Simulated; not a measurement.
Molecular dynamics of LiAgF$_{3}$

Input file:

```yaml
crystal:
  lattice:
    - [4.010487, -5.326531, 0.0]
    - [4.010487, 5.326531, 0.0]
    - [0.0, 0.0, 6.535069]
  atoms:
    - { symbol: Li, position: [0.0, 0.5, 0.0] }
    - { symbol: Li, position: [0.5, 0.0, 0.0] }
    - { symbol: Ag, position: [0.5, 0.5, 0.25] }
    - { symbol: Ag, position: [0.0, 0.0, 0.25] }
    - { symbol: F, position: [0.643622, 0.356378, 0.0] }
    - { symbol: F, position: [0.049285, 0.326358, 0.25] }
    - { symbol: F, position: [0.673642, 0.950715, 0.25] }
    - { symbol: F, position: [0.326358, 0.049285, 0.25] }
    - { symbol: F, position: [0.950715, 0.673642, 0.25] }
    - { symbol: F, position: [0.356378, 0.643622, 0.0] }
    - { symbol: Li, position: [0.0, 0.5, 0.5] }
    - { symbol: Li, position: [0.5, 0.0, 0.5] }
    - { symbol: Ag, position: [0.5, 0.5, 0.75] }
    - { symbol: Ag, position: [0.0, 0.0, 0.75] }
    - { symbol: F, position: [0.643622, 0.356378, 0.5] }
    - { symbol: F, position: [0.049285, 0.326358, 0.75] }
    - { symbol: F, position: [0.673642, 0.950715, 0.75] }
    - { symbol: F, position: [0.326358, 0.049285, 0.75] }
    - { symbol: F, position: [0.950715, 0.673642, 0.75] }
    - { symbol: F, position: [0.356378, 0.643622, 0.5] }
basis:
  ecutwfc: 150.0
kpoints:
  mp_grid: { grid: [2, 2, 2] }
hamiltonian:
  xc: pbe
  dispersion: d3bj
scf:
  occupations: { method: fermi_dirac, width: 0.05 }
  lower_state_search: "off"
  max_iter: 87
md:
  timestep: 1.5
  n_steps: 200
  ensemble: npt_langevin
  temperature: 1500.0
  initial_velocities: maxwell_boltzmann
  seed: 863363
  friction: 0.05
  pressure: 10.0
  fix_cell: [shape]
```

Run as:

```bash
$ dft run input.yaml --threads 2 --pin off --max-ram 5120MiB --backend cpu --events-out ev --progress --plain --runs-dir out
```

It starts from an unrelaxed structure (largest force component 3.82 eV/Å).

Output, in part (step lines):

```
md step     0: t =     0.00 fs  T =  1425.0 K  F+E_penalty+E_count = -40215.28254247 eV  E_kin = 3.683910 eV  conserved = -40194.90007007 eV  P_inst = 9.5540 GPa  V = 279.2041 Å³  selection 1  (16 SCF iters)
md step     1: t =     1.50 fs  T =  1603.9 K  F+E_penalty+E_count = -40215.21896817 eV  E_kin = 4.146402 eV  conserved = -40194.90106735 eV  P_inst = 9.9236 GPa  V = 279.1100 Å³  selection 1  (13 SCF iters)
md step     2: t =     3.00 fs  T =  1639.7 K  F+E_penalty+E_count = -40215.29266586 eV  E_kin = 4.239049 eV  conserved = -40194.90209667 eV  P_inst = 9.7711 GPa  V = 278.9359 Å³  selection 1  (14 SCF iters)
md step     3: t =     4.50 fs  T =  1607.0 K  F+E_penalty+E_count = -40215.45660143 eV  E_kin = 4.154490 eV  conserved = -40194.90373138 eV  P_inst = 8.9144 GPa  V = 278.8360 Å³  selection 1  (14 SCF iters)
md step     4: t =     6.00 fs  T =  1721.8 K  F+E_penalty+E_count = -40215.80582852 eV  E_kin = 4.451312 eV  conserved = -40194.90465743 eV  P_inst = 7.7468 GPa  V = 278.6119 Å³  selection 1  (14 SCF iters)
md step     5: t =     7.50 fs  T =  1728.5 K  F+E_penalty+E_count = -40216.34732843 eV  E_kin = 4.468465 eV  conserved = -40194.90345032 eV  P_inst = 4.9587 GPa  V = 278.1502 Å³  selection 1  (12 SCF iters)
md step     6: t =     9.00 fs  T =  2021.7 K  F+E_penalty+E_count = -40217.01334793 eV  E_kin = 5.226457 eV  conserved = -40194.90412554 eV  P_inst = 2.7984 GPa  V = 277.5456 Å³  selection 1  (13 SCF iters)
md step     7: t =    10.50 fs  T =  2175.1 K  F+E_penalty+E_count = -40217.70135511 eV  E_kin = 5.623183 eV  conserved = -40194.91345150 eV  P_inst = -0.5390 GPa  V = 276.9513 Å³  selection 1  (12 SCF iters)
[... lines left out ...]
```

The steps, from the saved trajectory:

| time (fs) | T (K) | potential energy less start (eV) | conserved less start (meV/atom) | P (GPa) | volume (Å³) |
| --- | --- | --- | --- | --- | --- |
| 0.0 | 1425 | 0.000 | 0.00 | 9.6 | 279.2 |
| 9.0 | 2022 | -1.731 | -0.20 | 2.8 | 277.5 |
| 18.0 | 2133 | -4.035 | -0.80 | -12.9 | 274.0 |
| 27.0 | 1499 | -3.473 | 2.66 | -11.6 | 268.2 |
| 36.0 | 1895 | -4.649 | 5.68 | 2.4 | 259.9 |
| 45.0 | 1517 | -5.064 | 7.68 | 12.9 | 253.1 |
| 54.0 | 1416 | -5.344 | 7.94 | 19.0 | 249.9 |
| 63.0 | 1198 | -5.263 | 11.03 | 17.2 | 247.1 |
| 72.0 | 1820 | -5.653 | 10.75 | 15.8 | 245.2 |
| 81.0 | 1474 | -5.218 | 11.15 | 13.4 | 244.9 |
| 90.0 | 1571 | -5.553 | 10.96 | 12.3 | 243.1 |
| 99.0 | 1494 | -4.841 | 11.09 | 13.9 | 242.8 |
| 108.0 | 1129 | -4.495 | 10.95 | 10.1 | 243.3 |
| 117.0 | 1294 | -4.747 | 10.83 | 5.7 | 244.5 |
| 126.0 | 1022 | -4.133 | 11.16 | 4.8 | 244.4 |
| 135.0 | 1485 | -4.761 | 10.79 | 3.5 | 245.1 |
| 144.0 | 1397 | -4.901 | 10.70 | 4.5 | 246.2 |
| 153.0 | 1656 | -4.532 | 10.47 | 6.3 | 246.2 |
| 162.0 | 1125 | -3.433 | 10.75 | 7.1 | 244.6 |
| 171.0 | 1259 | -3.311 | 10.85 | 4.9 | 244.4 |
| 180.0 | 1766 | -4.035 | 10.64 | 5.3 | 242.7 |
| 189.0 | 1341 | -3.813 | 10.62 | 4.8 | 242.4 |
| 198.0 | 1534 | -3.241 | 10.32 | 9.7 | 242.2 |
| 207.0 | 1380 | -3.655 | 10.54 | 12.5 | 241.5 |
| 216.0 | 1559 | -4.410 | 10.38 | 5.1 | 241.4 |
| 225.0 | 1339 | -4.429 | 10.59 | -0.2 | 242.3 |
| 234.0 | 1512 | -4.037 | 10.69 | -1.1 | 243.2 |
| 243.0 | 1499 | -3.540 | 10.63 | 2.6 | 243.5 |
| 252.0 | 1597 | -3.216 | 10.63 | 4.5 | 240.5 |
| 261.0 | 1494 | -3.354 | 13.16 | 2.6 | 237.3 |
| 270.0 | 1221 | -3.396 | 13.37 | 4.1 | 235.8 |
| 279.0 | 1542 | -3.978 | 13.14 | 4.3 | 233.7 |
| 288.0 | 1685 | -3.657 | 15.39 | 2.9 | 229.4 |
| 297.0 | 2051 | -4.736 | 17.76 | 5.1 | 225.2 |

All steps were run. The conserved energy wandered by up to 17.9 meV per atom (net 17.9 meV per atom), which is poor conservation. A run of 0.3 ps of so small a system gives no equilibrium averages. The plane-wave cutoff is below what these datasets need, so energies and pressures aren't converged. Limits of this set-up: coarse k mesh. The cell's volume went from 279 to 224 Å³.

Mean squared displacements from the first frame to the last, about the centre of mass, the cell's change included: Li 0.52 Å², Ag 0.11 Å², F 0.63 Å².

Last frame:

```xyz
20
Lattice="3.7272 -4.9503 0.0000 3.7272 4.9503 0.0000 0.0000 0.0000 6.0735" Properties=species:S:1:pos:R:3
Li 2.361 1.803 0.029
Li 1.997 -2.389 0.514
Ag 3.874 -0.164 1.963
Ag -0.045 -0.355 1.594
F 3.804 -2.136 0.463
F 1.739 1.040 1.586
F 5.868 1.181 2.178
F 1.869 -1.500 2.221
F 5.627 -1.528 1.000
F 4.100 2.138 0.572
Li 1.328 2.345 2.700
Li 1.782 -2.939 3.761
Ag 3.733 -0.050 5.034
Ag -0.050 -0.248 4.433
F 3.440 -2.074 3.485
F 1.855 1.076 4.222
F 5.837 1.099 5.526
F 1.839 -1.438 5.076
F 5.446 -1.433 4.135
F 3.745 1.760 3.129
```

Time of the run: 8.6 min on 2 threads of Arm Neoverse V1 (shared host), peak memory 0.45 GiB.
